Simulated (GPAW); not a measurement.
# IrRu (P-6m2) in GPAW: a series of runs

Aim: see how the results for IrRu move with the level of theory and the settings. Levels: LDA, PBE, PBEsol. Tasks: single point.

All numbers are computed with GPAW 26.7.0; they aren't measurements. Logs are shortened: lines on timing, memory, paths and dates and some standing lists are left out, and cuts for length are marked. The log counts tension as positive stress, the text compression.

**1. The crystal as given**

The structure is hexagonal, space group P-6m2 (No. 187). The conventional cell has a = 2.725 Å, b = 2.725 Å, c = 4.331 Å, α = 90.00°, β = 90.00°, γ = 120.00°. Around Ir (site symmetry -6m2) lie 6 Ru at 2.68 Å and 6 Ir at 2.72 Å. Ru (site symmetry -6m2) is surrounded by 6 Ir at 2.68 Å and 6 Ru at 2.72 Å.

The cell comes from a database or a generator and needn't be the stable form of this composition.

**2. Single point, LDA**

run.py

```python
from ase import Atoms
from ase.dft.bandgap import bandgap
from ase.io import write
from ase.units import Bohr, GPa
from gpaw import GPAW, PW
from gpaw.elf import elf_from_dft_calculation

atoms = Atoms(['Ir', 'Ru'],
              cell=[[2.724911084, 0.0, 0.0],
                    [-1.362455542, 2.3598422218, 0.0],
                    [0.0, 0.0, 4.3306976446]],
              scaled_positions=[[0.0, 0.0, 0.5],
                                [0.6666666667, 0.3333333333, 0.0]],
              pbc=True)

calc = GPAW(mode=PW(600),
            xc='LDA',
            kpts={'size': (11, 11, 6), 'gamma': True},
            occupations={'name': 'fermi-dirac', 'width': 0.05},
            nbands=29,
            convergence={'density': 1e-05, 'energy': 1e-05},
            maxiter=150,
            txt='gpaw.txt')
atoms.calc = calc
energy = atoms.get_potential_energy()
forces = atoms.get_forces()
stress = atoms.get_stress()
calc.write('gs.gpw')
write('result.traj', atoms)
print(f'Energy: {energy:.6f} eV')
print('Forces (eV/A):')
print(forces.round(4))
print('Stress (GPa):', (stress / GPa).round(3))
print('Fermi level:', round(calc.get_fermi_level(), 4), 'eV')
print(f'Gap: {bandgap(calc)[0]:.4f} eV, direct: {bandgap(calc, direct=True)[0]:.4f} eV')

# fields on the real-space grid
write('density.cube', atoms, data=calc.get_pseudo_density() * Bohr**3)
write('potential.cube', atoms, data=calc.get_electrostatic_potential())
write('elf.cube', atoms, data=elf_from_dft_calculation(calc).data)
```

Potentials or basis: the program's PAW data sets (release 1.2.1) made for this functional, pw.

The run is started by

```
> OMP_NUM_THREADS=1 python run.py
```

gpaw.txt:

```text
__  _  _
 | _ |_)|_||  |
 |__||  | ||/\| - 26.7.0

Input parameters:
  mode=PW(ecut=600.0),
  convergence={'density': 1e-05, 'energy': 1e-05},
  kpts=MonkhorstPack(size=(11, 11, 6), gamma=True),
  maxiter=150,
  nbands=29,
  occupations=Occupations(name='fermi-dirac', width=0.05),
  xc=XC(name='LDA')

Diagonalizing LCAO Hamiltonian
Converting LCAO to pw mode

       Ir

           Ru

Atoms  # Å, Bohr magnetons
|   | symbol |        x |        y |        z |    initial magnetic moments |
|---|--------|----------|----------|----------|-----------------------------|
| 0 |     Ir | 0.000000 | 0.000000 | 2.165349 | ( 0.0000,  0.0000,  0.0000) |
| 1 |     Ru | 1.362456 | 0.786614 | 0.000000 | ( 0.0000,  0.0000,  0.0000) |

Unit cell  # Å
| periodic |         x |        y |        z |  lengths |     angles |
|----------|-----------|----------|----------|----------|------------|
|      yes |  2.724911 | 0.000000 | 0.000000 | 2.724911 |  90.000000 |
|      yes | -1.362456 | 2.359842 | 0.000000 | 2.724911 |  90.000000 |
|      yes |  0.000000 | 0.000000 | 4.330698 | 4.330698 | 120.000000 |

Number of symmetries: 12
Symmetry operations  # r_c * U_cc + t_c -> r_c
|    | kind |            matrix            |
|----|------|------------------------------|
|  0 |  σ   |  1, 1, 0,  0,-1, 0,  0, 0, 1 |
|  1 |  C2  |  1, 1, 0,  0,-1, 0,  0, 0,-1 |
|  2 |  E   |  1, 0, 0,  0, 1, 0,  0, 0, 1 |
|  3 |  σ   |  1, 0, 0,  0, 1, 0,  0, 0,-1 |
|  4 |  C3  |  0, 1, 0, -1,-1, 0,  0, 0, 1 |
|  5 |  S3  |  0, 1, 0, -1,-1, 0,  0, 0,-1 |
|  6 |  σ   |  0,-1, 0, -1, 0, 0,  0, 0, 1 |
|  7 |  C2  |  0,-1, 0, -1, 0, 0,  0, 0,-1 |
|  8 |  σ   | -1, 0, 0,  1, 1, 0,  0, 0, 1 |
|  9 |  C2  | -1, 0, 0,  1, 1, 0,  0, 0,-1 |
| 10 |  C3  | -1,-1, 0,  1, 0, 0,  0, 0, 1 |
| 11 |  S3  | -1,-1, 0,  1, 0, 0,  0, 0,-1 |

BZ-sampling:
  Number of BZ points: 726
  Number of IBZ points: 64

  Monkhorst-Pack size: [11, 11, 6]
  Monkhorst-Pack shift: [0.0, 0.0, 0.08333333333333333]

K-points  # in reciprocal-cell coordinates
|     |                                coordinates |     weight |
|-----|--------------------------------------------|------------|
|   0 | (  0.00000000,   0.00000000,   0.00000000) | 0.00137741 |
|   1 | (  0.00000000,   0.00000000,   0.16666667) | 0.00275482 |
|   2 | (  0.00000000,   0.00000000,   0.33333333) | 0.00275482 |
|   3 | (  0.00000000,   0.00000000,   0.50000000) | 0.00137741 |
|   4 | (  0.09090909,   0.00000000,   0.00000000) | 0.00826446 |
|   5 | (  0.09090909,   0.00000000,   0.16666667) | 0.01652893 |
|   6 | (  0.09090909,   0.00000000,   0.33333333) | 0.01652893 |
|   7 | (  0.09090909,   0.00000000,   0.50000000) | 0.00826446 |
|   8 | (  0.18181818,  -0.09090909,   0.00000000) | 0.00826446 |
|   9 | (  0.18181818,  -0.09090909,   0.16666667) | 0.01652893 |
| ... |                                            |            |
|  63 | (  0.45454545,   0.45454545,   0.50000000) | 0.00826446 |

Plane wave coefficients: 965
Cutoff: 600.0 eV

Spin-components: 1 (collinear spins)
Bands:           29
Projectors:      12
Spin-degeneracy: 2
Datatype:        complex128

Parallelization:
  kpt:    1
  domain: 1
  band:   1

Density:
  Valence electrons: 31.0
  Components: 1
  Grid points: [16 16 25]
  Charge: 0.0  # |e|

Potential:
  Grid points: [16 16 25]

species:
  Ir:
    name:    Iridium
    Z:       77.0
    valence: 15
    core:    62
    charge:  0.0  # [|e|]
    compensation charges:
      type: gauss
      rc: 0.40  # [Å]
      lmax: 2
    cutoffs:
      filter: 2.40  # [Å]
      core: 2.36  # [Å]
    projectors
    | kind |    occ | energy [eV] | rcut [Å] |
    |------|--------|-------------|----------|
    |   6s |  2.000 |      -6.559 |    1.296 |
    |   5p |  6.000 |     -54.966 |    1.328 |
    |   6p |  0.000 |      -1.355 |    1.328 |
    |   5d |  7.000 |      -7.377 |    1.286 |
    |    s |        |      20.652 |    1.296 |
    |    d |        |      19.835 |    1.286 |

    Using partial waves for Ir as LCAO basis

  Ru:
    name:    Ruthenium
    Z:       44.0
    valence: 16
    core:    28
    charge:  0.0  # [|e|]
    compensation charges:
      type: gauss
      rc: 0.39  # [Å]
      lmax: 2
    cutoffs:
      filter: 2.16  # [Å]
      core: 1.30  # [Å]
    projectors
    | kind |    occ | energy [eV] | rcut [Å] |
    |------|--------|-------------|----------|
    |   4s |  2.000 |     -76.385 |    1.281 |
    |   5s |  1.000 |      -4.507 |    1.281 |
    |   4p |  6.000 |     -46.536 |    1.286 |
    |   5p |  0.000 |      -1.033 |    1.286 |
    |   4d |  7.000 |      -5.402 |    1.254 |
    |    d |        |      21.810 |    1.254 |

    Using partial waves for Ru as LCAO basis

Reference energy: -607335.652917  # eV

eigensolver:
  PPCG
  Converge bands: occupied
  niter=2

density mixing:
  MSR1-Mixer
  Pratt-step length: 0.05
  Maximum mixing coefficient: 0.75
  Old densities: 10
  SVD Regularization: 0.005
  Good broyden scale: 1.0
  Trust region scale: 1.0
  Backstep threshold: 4.0
  History deletion threshold: 6.0
  Fourier metric: weight=20.0, sigma=0.015

occupation numbers:
  Fermi-Dirac:
    width: 0.0500  # eV

poisson solver:
  ecut: 4800.0  # eV

xc functional:
  name: None

convergence criteria:
- Maximum integral of absolute [dens]ity change: 1e-05 electrons / valence electron
- Maximum [total energy] change in last 3 cyles: 1e-05 eV / valence electron
- Maximum integral of absolute [eigenst]ate change: 4e-08 eV^2 / valence electron
maximum number of iterations: 150

SCF iterations
|iter     | |      energy | eigst |  dens |
|---------|-|-------------|-------|-------|
|iter:   1| |  -23.339948 | +0.17 |       |
|iter:   2| |  -22.795102 | -2.61 | -1.14 |
|iter:   3| |  -22.097406 | -2.38 | -1.23 |
|iter:   4| |  -21.928387 | -2.59 | -1.54 |
|iter:   5| |  -21.928483 | -4.01 | -2.14 |
|iter:   6| |  -21.929969 | -3.44 | -2.32 |
|iter:   7| |  -21.929974 | -5.84 | -3.30 |
|iter:   8| |  -21.929964c| -6.45 | -3.67 |
|iter:   9| |  -21.929964c| -8.19c| -4.45 |
|iter:  10| |  -21.929964c| -8.17c| -5.05c|

Converged in 10 steps
Energy contributions relative to reference atoms: (reference = -607335.652917)

Energy contributions:
  Kinetic:          -3.544246
  Coulomb:          -0.234228
  Zero:             -0.497511
  External:          0.000000
  Xc:              -17.648309
  Entropy:          -0.011339
  Spinorbit:         0.000000
  ----------------------------
  Free energy:     -21.935633
  Extrapolated:    -21.929964

dipole moment: (-1.773662, -10.461166, -15.218202)  # |e|*Ang

Fermi level: 13.970
Eigenvalues  # (at kpt = [0.000, 0.000, 0.000])
| band index |      eig [eV] | occ [0-2] |
|------------|---------------|-----------|
|          0 |       -59.136 |     2.000 |
|        ... |               |           |
|          8 |         6.898 |     2.000 |
|          9 |        10.362 |     2.000 |
|         10 |        10.362 |     2.000 |
|         11 |        10.810 |     2.000 |
|         12 |        11.590 |     2.000 |
|         13 |        11.590 |     2.000 |
[... 8 lines left out ...]
|         22 |        31.775 |     0.000 |
|         23 |        35.932 |     0.000 |
|        ... |               |           |
|         28 |        39.757 |     0.000 |

No gap
No difference between direct/indirect transitions

Forces  # eV/Ang
|        x |       y |       z |
|----------|---------|---------|
| -0.00000 | 0.00000 | 0.00000 |  # Ir   0
| -0.00000 | 0.00000 | 0.00000 |  # Ru   1

Stress tensor  # eV/Ang^3
|        x |        y |        z |
|----------|----------|----------|
| 0.081183 | 0.000000 | 0.000000 |
| 0.000000 | 0.081183 | 0.000000 |
| 0.000000 | 0.000000 | 0.094019 |

# Writing to gs.gpw (mode='')
```

It took 30 s on 1 thread of Intel Xeon Platinum 8259CL at 2.50GHz (Skylake/Cascade Lake), shared host; peak memory 0.17 GiB.

What came out:

```yaml
Free_energy: -21.9356 eV
Pressure: -13.7 GPa
Band_gap_on_the_k_mesh: none (metal or under the smearing width)
```

Stress tensor (GPa, compression positive):
```
-13.01   0.00   0.00
  0.00 -13.01   0.00
  0.00   0.00 -15.06
```

The run has no spin-orbit coupling, so splittings on Ir are missing.

**3. Single point, PBE**

Changes to run.py since step 2:

```diff
@@ -3,5 +3,4 @@
 from ase.io import write
-from ase.units import Bohr, GPa
+from ase.units import GPa
 from gpaw import GPAW, PW
-from gpaw.elf import elf_from_dft_calculation
 
@@ -16,3 +15,3 @@
 calc = GPAW(mode=PW(600),
-            xc='LDA',
+            xc='PBE',
             kpts={'size': (11, 11, 6), 'gamma': True},
@@ -35,6 +34 @@
 print(f'Gap: {bandgap(calc)[0]:.4f} eV, direct: {bandgap(calc, direct=True)[0]:.4f} eV')
-
-# fields on the real-space grid
-write('density.cube', atoms, data=calc.get_pseudo_density() * Bohr**3)
-write('potential.cube', atoms, data=calc.get_electrostatic_potential())
-write('elf.cube', atoms, data=elf_from_dft_calculation(calc).data)
```

Potentials or basis: GPAW PAW data sets (gpaw-data 1.2.1), pw.

The run is started by

```
> OMP_NUM_THREADS=1 python run.py
```

Wall time 30 s (1 thread of Intel Xeon Platinum 8259CL at 2.50GHz (Skylake/Cascade Lake), shared host); peak memory 0.17 GiB.

Results (log left out):

```yaml
Free_energy: -18.9457 eV
Pressure: 4.1 GPa
Band_gap_on_the_k_mesh: none (metal or under the smearing width)
```

Stress tensor (GPa, compression positive):
```
4.49 0.00 0.00
0.00 4.49 0.00
0.00 0.00 3.37
```

Levels at points of the mesh, in eV from the Fermi level:
| k point | band 11 | band 12 | band 13 | band 14 | band 15 | band 16 | band 17 | band 18 | band 19 | band 20 |
| --- | --- | --- | --- | --- | --- | --- | --- | --- | --- | --- |
| (0.00, 0.00, 0.00) | -3.59 | -3.14 | -2.37 | -2.37 | -2.10 | -2.10 | 0.18 | 0.62 | 0.62 | 8.75 |
| (0.00, 0.00, 0.50) | -3.87 | -3.87 | -3.32 | -3.16 | -3.16 | -0.19 | -0.19 | 0.06 | 0.06 | 13.78 |

The run has no spin-orbit coupling, so splittings on Ir are missing.

**4. Single point, PBEsol**

Changes to run.py since step 3:

```diff
@@ -4,3 +4,5 @@
 from ase.units import GPa
-from gpaw import GPAW, PW
+from gpaw import GPAW, PW, setup_paths
+
+setup_paths.insert(0, '.')
 
@@ -15,3 +17,3 @@
 calc = GPAW(mode=PW(600),
-            xc='PBE',
+            xc='PBEsol',
             kpts={'size': (11, 11, 6), 'gamma': True},
```

Potentials or basis: PAW data sets generated in the run's folder for this functional, pw.

The run is started by

```
> gpaw-setup -f PBEsol Ir Ru
> OMP_NUM_THREADS=1 python run.py
```

Wall time 42 s (1 thread of Intel Xeon Platinum 8259CL at 2.50GHz (Skylake/Cascade Lake), shared host); peak memory 0.17 GiB.

Results (log left out):

```
Free energy            : -20.8247 eV
Pressure               : -7.0 GPa
Band gap on the k mesh : none (metal or under the smearing width)
```

Stress tensor (GPa, compression positive):
```
-6.48  0.00  0.00
 0.00 -6.48  0.00
 0.00  0.00 -7.96
```

Levels at points of the mesh, in eV from the Fermi level:
```tsv
k point	band 12	band 13	band 14	band 15	band 16	band 17	band 18	band 19
(0.00, 0.00, 0.00)	-3.15	-2.38	-2.38	-2.10	-2.10	0.13	0.62	0.62
(0.00, 0.00, 0.50)	-3.88	-3.34	-3.17	-3.17	-0.19	-0.19	0.07	0.07
```

**5. Summary**

```csv
level,potentials or basis,gap on the mesh (eV),pressure (GPa)
LDA,"the program's PAW data sets (release 1.2.1) made for this functional, pw",none,-13.7
PBE,"GPAW PAW data sets (gpaw-data 1.2.1), pw",none,4.1
PBEsol,"PAW data sets generated in the run's folder for this functional, pw",none,-7.0
```

Alike in all rows: task single point; no spin polarisation; cell as given; k mesh 11 × 11 × 6; cutoff (eV) 600; smearing fermi-dirac 0.05 eV.

Absolute energies hang on the potentials; compare differences alone.
